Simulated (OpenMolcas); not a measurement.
# Rh³⁺ among point charges: CASSCF and CASPT2 levels and susceptibility, part 2 of 2

How does a field of 4 point charges split the states of Rh³⁺, and what χT follows?

OpenMolcas 26.06; ANO-RCC-VDZP, DKH2, active space 6 electrons in 5 orbitals (4d), orbitals: per spin and parity. Surroundings: 4 point charges of -2.5 e arranged as a tetrahedron (Td), 2.26 Å from the ion.

## Step 7: CASPT2: IPEA 0.25, imaginary shift 0.1 (closed shells correlated: 4s 4p)

a.inp

```
>>> COPY JOB001 $Project.JobIph
&CASPT2
Multistate=5 1 2 3 4 5
NoMult
Frozen=14
IPEA=0.25
Imaginary=0.1
MaxIter=60
WThr=0.0 0.3 0.05
PrWF=0.5
NoMix
>>> COPY JOB002 $Project.JobIph
&CASPT2
Multistate=45 1 2 3 4 5 6 7 8 9 10 11 12 13 14 15 16 17 18 19 20 21 22
23 24 25 26 27 28 29 30 31 32 33 34 35 36 37 38 39 40 41 42 43 44 45
NoMult
Frozen=14
IPEA=0.25
Imaginary=0.1
MaxIter=60
WThr=0.0 0.3 0.05
PrWF=0.5
NoMix
>>> COPY JOB003 $Project.JobIph
&CASPT2
Multistate=50 1 2 3 4 5 6 7 8 9 10 11 12 13 14 15 16 17 18 19 20 21 22
23 24 25 26 27 28 29 30 31 32 33 34 35 36 37 38 39 40 41 42 43 44 45 46
47 48 49 50
NoMult
Frozen=14
IPEA=0.25
Imaginary=0.1
MaxIter=60
WThr=0.0 0.3 0.05
PrWF=0.5
NoMix
```

The log of the run:

```text
Orbital specifications:
      -----------------------

      Symmetry species                           1
                                                 a
      Frozen orbitals                           14
      Inactive orbitals                          4
      Active orbitals                            5
      Secondary orbitals                        20
      Deleted orbitals                           0
      Number of basis functions                 43
Type of calculation                        SS-CASPT2
      Fock operator                              state-specific
      IPEA shift                                 0.25
      Real shift                                 0.00
      Imaginary shift                            0.10
      The input orbitals will be transformed to quasi-canonical
Reference energy:       -4785.5678241817
      E2 (Non-variational):      -0.2779328786
      Shift correction:          -0.0001395188
      E2 (Variational):          -0.2780723975
      Total energy:           -4785.8458965792
      Residual norm:              0.0000005318
      Reference weight:           0.94484
      Contributions to the CASPT2 correlation energy
      Active & Virtual Only:         -0.0889677648
      One Inactive Excited:          -0.1293292862
      Two Inactive Excited:          -0.0596358277
Reference energy:       -4785.5678241817
      E2 (Non-variational):      -0.2778958229
      Shift correction:          -0.0001371402
      E2 (Variational):          -0.2780329631
      Total energy:           -4785.8458571448
      Residual norm:              0.0000004709
      Reference weight:           0.94494
      Contributions to the CASPT2 correlation energy
      Active & Virtual Only:         -0.0889286048
      One Inactive Excited:          -0.1293311974
      Two Inactive Excited:          -0.0596360207
::    CASPT2 Root  1     Total energy:  -4785.84589658
::    CASPT2 Root  2     Total energy:  -4785.84585714
::    CASPT2 Root  3     Total energy:  -4785.83531059
::    CASPT2 Root  4     Total energy:  -4785.83465616
::    CASPT2 Root  5     Total energy:  -4785.83531059
Orbital specifications:
      -----------------------

      Symmetry species                           1
                                                 a
      Frozen orbitals                           14
      Inactive orbitals                          4
      Active orbitals                            5
      Secondary orbitals                        20
      Deleted orbitals                           0
      Number of basis functions                 43
Type of calculation                        SS-CASPT2
      Fock operator                              state-specific
      IPEA shift                                 0.25
      Real shift                                 0.00
      Imaginary shift                            0.10
      The input orbitals will be transformed to quasi-canonical
Reference energy:       -4785.4845623452
      E2 (Non-variational):      -0.2810192407
      Shift correction:          -0.0001359406
      E2 (Variational):          -0.2811551813
      Total energy:           -4785.7657175265
      Residual norm:              0.0000001214
      Reference weight:           0.94473
      Contributions to the CASPT2 correlation energy
      Active & Virtual Only:         -0.0868209040
      One Inactive Excited:          -0.1368541957
      Two Inactive Excited:          -0.0573441410
Reference energy:       -4785.4845623452
      E2 (Non-variational):      -0.2809695959
      Shift correction:          -0.0001359226
      E2 (Variational):          -0.2811055185
      Total energy:           -4785.7656678637
      Residual norm:              0.0000001181
      Reference weight:           0.94473
      Contributions to the CASPT2 correlation energy
      Active & Virtual Only:         -0.0868145935
      One Inactive Excited:          -0.1368158129
      Two Inactive Excited:          -0.0573391895
::    CASPT2 Root  1     Total energy:  -4785.76571753
::    CASPT2 Root  2     Total energy:  -4785.76566786
::    CASPT2 Root  3     Total energy:  -4785.76566928
::    CASPT2 Root  4     Total energy:  -4785.76244646
::    CASPT2 Root  5     Total energy:  -4785.76267491
::    CASPT2 Root  6     Total energy:  -4785.75865169
::    CASPT2 Root  7     Total energy:  -4785.75871857
::    CASPT2 Root  8     Total energy:  -4785.75872980
::    CASPT2 Root  9     Total energy:  -4785.76045285
::    CASPT2 Root 10     Total energy:  -4785.76042982
::    CASPT2 Root 11     Total energy:  -4785.76031558
::    CASPT2 Root 12     Total energy:  -4785.75373107
::    CASPT2 Root 13     Total energy:  -4785.75359039
::    CASPT2 Root 14     Total energy:  -4785.75397975
::    CASPT2 Root 15     Total energy:  -4785.75531907
::    CASPT2 Root 16     Total energy:  -4785.74972116
::    CASPT2 Root 17     Total energy:  -4785.74973096
::    CASPT2 Root 18     Total energy:  -4785.74965942
::    CASPT2 Root 19     Total energy:  -4785.74658177
::    CASPT2 Root 20     Total energy:  -4785.74130162
::    CASPT2 Root 21     Total energy:  -4785.74164731
::    CASPT2 Root 22     Total energy:  -4785.74224432
::    CASPT2 Root 23     Total energy:  -4785.74230680
::    CASPT2 Root 24     Total energy:  -4785.74251221
::    CASPT2 Root 25     Total energy:  -4785.74068550
::    CASPT2 Root 26     Total energy:  -4785.74072786
::    CASPT2 Root 27     Total energy:  -4785.74071087
::    CASPT2 Root 28     Total energy:  -4785.73384215
::    CASPT2 Root 29     Total energy:  -4785.73377266
::    CASPT2 Root 30     Total energy:  -4785.73383397
Orbital specifications:
      -----------------------

      Symmetry species                           1
                                                 a
      Frozen orbitals                           14
      Inactive orbitals                          4
      Active orbitals                            5
      Secondary orbitals                        20
      Deleted orbitals                           0
      Number of basis functions                 43
Type of calculation                        SS-CASPT2
      Fock operator                              state-specific
      IPEA shift                                 0.25
      Real shift                                 0.00
      Imaginary shift                            0.10
      The input orbitals will be transformed to quasi-canonical
Reference energy:       -4785.4414425627
      E2 (Non-variational):      -0.2832724981
      Shift correction:          -0.0001396248
      E2 (Variational):          -0.2834121229
      Total energy:           -4785.7248546856
      Residual norm:              0.0000001058
      Reference weight:           0.94379
      Contributions to the CASPT2 correlation energy
      Active & Virtual Only:         -0.0852550640
      One Inactive Excited:          -0.1433644551
      Two Inactive Excited:          -0.0546529790
Reference energy:       -4785.4414425627
      E2 (Non-variational):      -0.2834949232
      Shift correction:          -0.0001397678
      E2 (Variational):          -0.2836346910
      Total energy:           -4785.7250772536
      Residual norm:              0.0000001045
      Reference weight:           0.94371
      Contributions to the CASPT2 correlation energy
      Active & Virtual Only:         -0.0853199485
      One Inactive Excited:          -0.1434934181
      Two Inactive Excited:          -0.0546815566
::    CASPT2 Root  1     Total energy:  -4785.72485469
::    CASPT2 Root  2     Total energy:  -4785.72507725
::    CASPT2 Root  3     Total energy:  -4785.72459416
::    CASPT2 Root  4     Total energy:  -4785.72476794
::    CASPT2 Root  5     Total energy:  -4785.72460414
::    CASPT2 Root  6     Total energy:  -4785.72114683
::    CASPT2 Root  7     Total energy:  -4785.72075465
::    CASPT2 Root  8     Total energy:  -4785.72073344
::    CASPT2 Root  9     Total energy:  -4785.72076200
::    CASPT2 Root 10     Total energy:  -4785.71909402
::    CASPT2 Root 11     Total energy:  -4785.71779649
::    CASPT2 Root 12     Total energy:  -4785.71793250
::    CASPT2 Root 13     Total energy:  -4785.71770938
::    CASPT2 Root 14     Total energy:  -4785.71195041
::    CASPT2 Root 15     Total energy:  -4785.71168946
::    CASPT2 Root 16     Total energy:  -4785.71175302
::    CASPT2 Root 17     Total energy:  -4785.70962062
::    CASPT2 Root 18     Total energy:  -4785.70953014
::    CASPT2 Root 19     Total energy:  -4785.70010139
::    CASPT2 Root 20     Total energy:  -4785.70010618
::    CASPT2 Root 21     Total energy:  -4785.69887890
::    CASPT2 Root 22     Total energy:  -4785.70150739
::    CASPT2 Root 23     Total energy:  -4785.70073666
::    CASPT2 Root 24     Total energy:  -4785.70058546
::    CASPT2 Root 25     Total energy:  -4785.68807345
::    CASPT2 Root 26     Total energy:  -4785.68864054
::    CASPT2 Root 27     Total energy:  -4785.68864051
::    CASPT2 Root 28     Total energy:  -4785.68875264
::    CASPT2 Root 29     Total energy:  -4785.66892501
::    CASPT2 Root 30     Total energy:  -4785.66898679
```

Time for this run: 10 s (1 thread of Arm Neoverse V1, shared host).

SS-CASPT2: lowest energy less the reference's lowest, -0.2781 hartree; reference weights 0.933 to 0.945.

Spin-free states, with their symmetry labels:

| state | degeneracy | E (cm-1) | free-ion L (%) |
| --- | --- | --- | --- |
| 5E | 2 | 0 | D (100) |
| 5T2 | 3 | 2367 | D (100) |
| 3T1 | 3 | 17600 | H (82) |
| 3E | 2 | 18286 | H (98) |
| 3T1 | 3 | 18760 | H (62) |
| 3T2 | 3 | 19133 | H (84) |
| 3A2 | 1 | 19875 | F (100) |
| 3T1 | 3 | 20216 | H (43) |
| 3T2 | 3 | 21108 | F (78) |
| 3A1 | 1 | 21793 | G (100) |
| 3T1 | 3 | 22721 | G (53) |
| 3E | 2 | 22914 | G (96) |
| 3T1 | 3 | 23082 | P (36) |
| 3T2 | 3 | 24594 | G (93) |
| 1E | 2 | 26537 | I (93) |
| 1T2 | 3 | 26605 | I (80) |
| 1A2 | 1 | 27375 | I (100) |
| 1T2 | 3 | 27462 | G (53) |
| 3E | 2 | 27755 | D (98) |
| 1A1 | 1 | 27826 | I (62) |
| 1T1 | 3 | 28107 | I (68) |
| 3T2 | 3 | 28664 | D (99) |
| 1T2 | 3 | 29427 | I (73) |
| 1E | 2 | 29915 | G (94) |

With spin-orbit coupling:

```json
{"E (cm-1)": "0", "Degeneracy": "1", "Label": "A1", "2S+1": "5"}
{"E (cm-1)": "110", "Degeneracy": "3", "Label": "T1", "2S+1": "5"}
{"E (cm-1)": "210", "Degeneracy": "2", "Label": "E", "2S+1": "5"}
{"E (cm-1)": "490", "Degeneracy": "3", "Label": "T2", "2S+1": "5"}
{"E (cm-1)": "1010", "Degeneracy": "1", "Label": "A2", "2S+1": "5"}
{"E (cm-1)": "2440", "Degeneracy": "3", "Label": "T2", "2S+1": "5"}
{"E (cm-1)": "3170", "Degeneracy": "3", "Label": "T1", "2S+1": "5"}
{"E (cm-1)": "3430", "Degeneracy": "2", "Label": "E", "2S+1": "5"}
{"E (cm-1)": "4060", "Degeneracy": "3", "Label": "T2", "2S+1": "5"}
{"E (cm-1)": "4350", "Degeneracy": "3", "Label": "T1", "2S+1": "5"}
{"E (cm-1)": "4570", "Degeneracy": "1", "Label": "A1", "2S+1": "5"}
{"E (cm-1)": "17500", "Degeneracy": "3", "Label": "T2", "2S+1": "3"}
{"E (cm-1)": "17690", "Degeneracy": "2", "Label": "E", "2S+1": "3"}
{"E (cm-1)": "17890", "Degeneracy": "1", "Label": "A1", "2S+1": "3"}
{"E (cm-1)": "17990", "Degeneracy": "3", "Label": "T1", "2S+1": "3"}
{"E (cm-1)": "18420", "Degeneracy": "3", "Label": "T2", "2S+1": "3"}
{"E (cm-1)": "18670", "Degeneracy": "3", "Label": "T2", "2S+1": "3"}
{"E (cm-1)": "18830", "Degeneracy": "2", "Label": "E", "2S+1": "3"}
{"E (cm-1)": "18870", "Degeneracy": "3", "Label": "T1", "2S+1": "3"}
{"E (cm-1)": "19190", "Degeneracy": "2", "Label": "E", "2S+1": "3"}
{"E (cm-1)": "19350", "Degeneracy": "1", "Label": "A2", "2S+1": "3"}
{"E (cm-1)": "19580", "Degeneracy": "3", "Label": "T1", "2S+1": "3"}
{"E (cm-1)": "19580", "Degeneracy": "3", "Label": "T2", "2S+1": "3"}
{"E (cm-1)": "20010", "Degeneracy": "3", "Label": "T1", "2S+1": "3"}
```

Powder χT (cm³ K/mol): 0.13 at 2 K, 0.32 at 5 K, 0.64 at 10 K, 1.28 at 20 K, 2.92 at 50 K, 4.05 at 100 K, 4.41 at 150 K, 4.57 at 200 K, 4.66 at 250 K, 4.72 at 300 K.

## Step 8: The methods side by side

A. CASSCF
B. SS-CASPT2, IPEA 0.25, imaginary shift 0.1 (closed shells correlated: 4s 4p)

| method | ground state | first state of that spin (cm-1) | first gap with spin-orbit (cm-1) | χT at 300 K |
| --- | --- | --- | --- | --- |
| A | 5E | 5T2 2371 | 113.0 | 4.72 |
| B | 5E | 5T2 2367 | 112.6 | 4.72 |

## Step 9: Results

This closing draws on all 2 parts.

```
                                            quantity                                                                        value
                                              method  SS-CASPT2, IPEA 0.25, imaginary shift 0.1 (closed shells correlated: 4s 4p)
                              spin-free ground state                                               5E, 2-fold in its orbital part
first state of the same spin within the active space                                                             5T2 at 2370 cm⁻¹
                                        lowest level                                                                    1-fold A1
                                          next level                                                                   112.6 cm⁻¹
                                         χT at 300 K                                                               4.72 cm³ K/mol
                           effective moment at 300 K                                                                      6.14 μB
```

Cost by method:

| method | time of its own steps | time with the reference |
| --- | --- | --- |
| A. CASSCF | 26 s | 26 s |
| B. SS-CASPT2, IPEA 0.25, imaginary shift 0.1, +4s 4p | 10 s | 36 s |

Times are of one thread on a shared host.

In words: The spin-free ground state (5E) comes to 100 % from free-ion D terms and keeps the highest spin of the shell. χT at 300 K is 4.72, against 3.01 cm³ K/mol for the spin alone, so orbital moment adds to it. An active space of the d shell alone favours high spin; real ions in strong fields can be low spin. CASPT2 does not keep the components of a term degenerate, and the means are used. An orbital doublet at a regular site is open to a Jahn-Teller distortion, which this geometry leaves out. The field of point charges can differ much from that of real complexes. Point charges carry no covalency, so the field is a model and not that of real ligands.
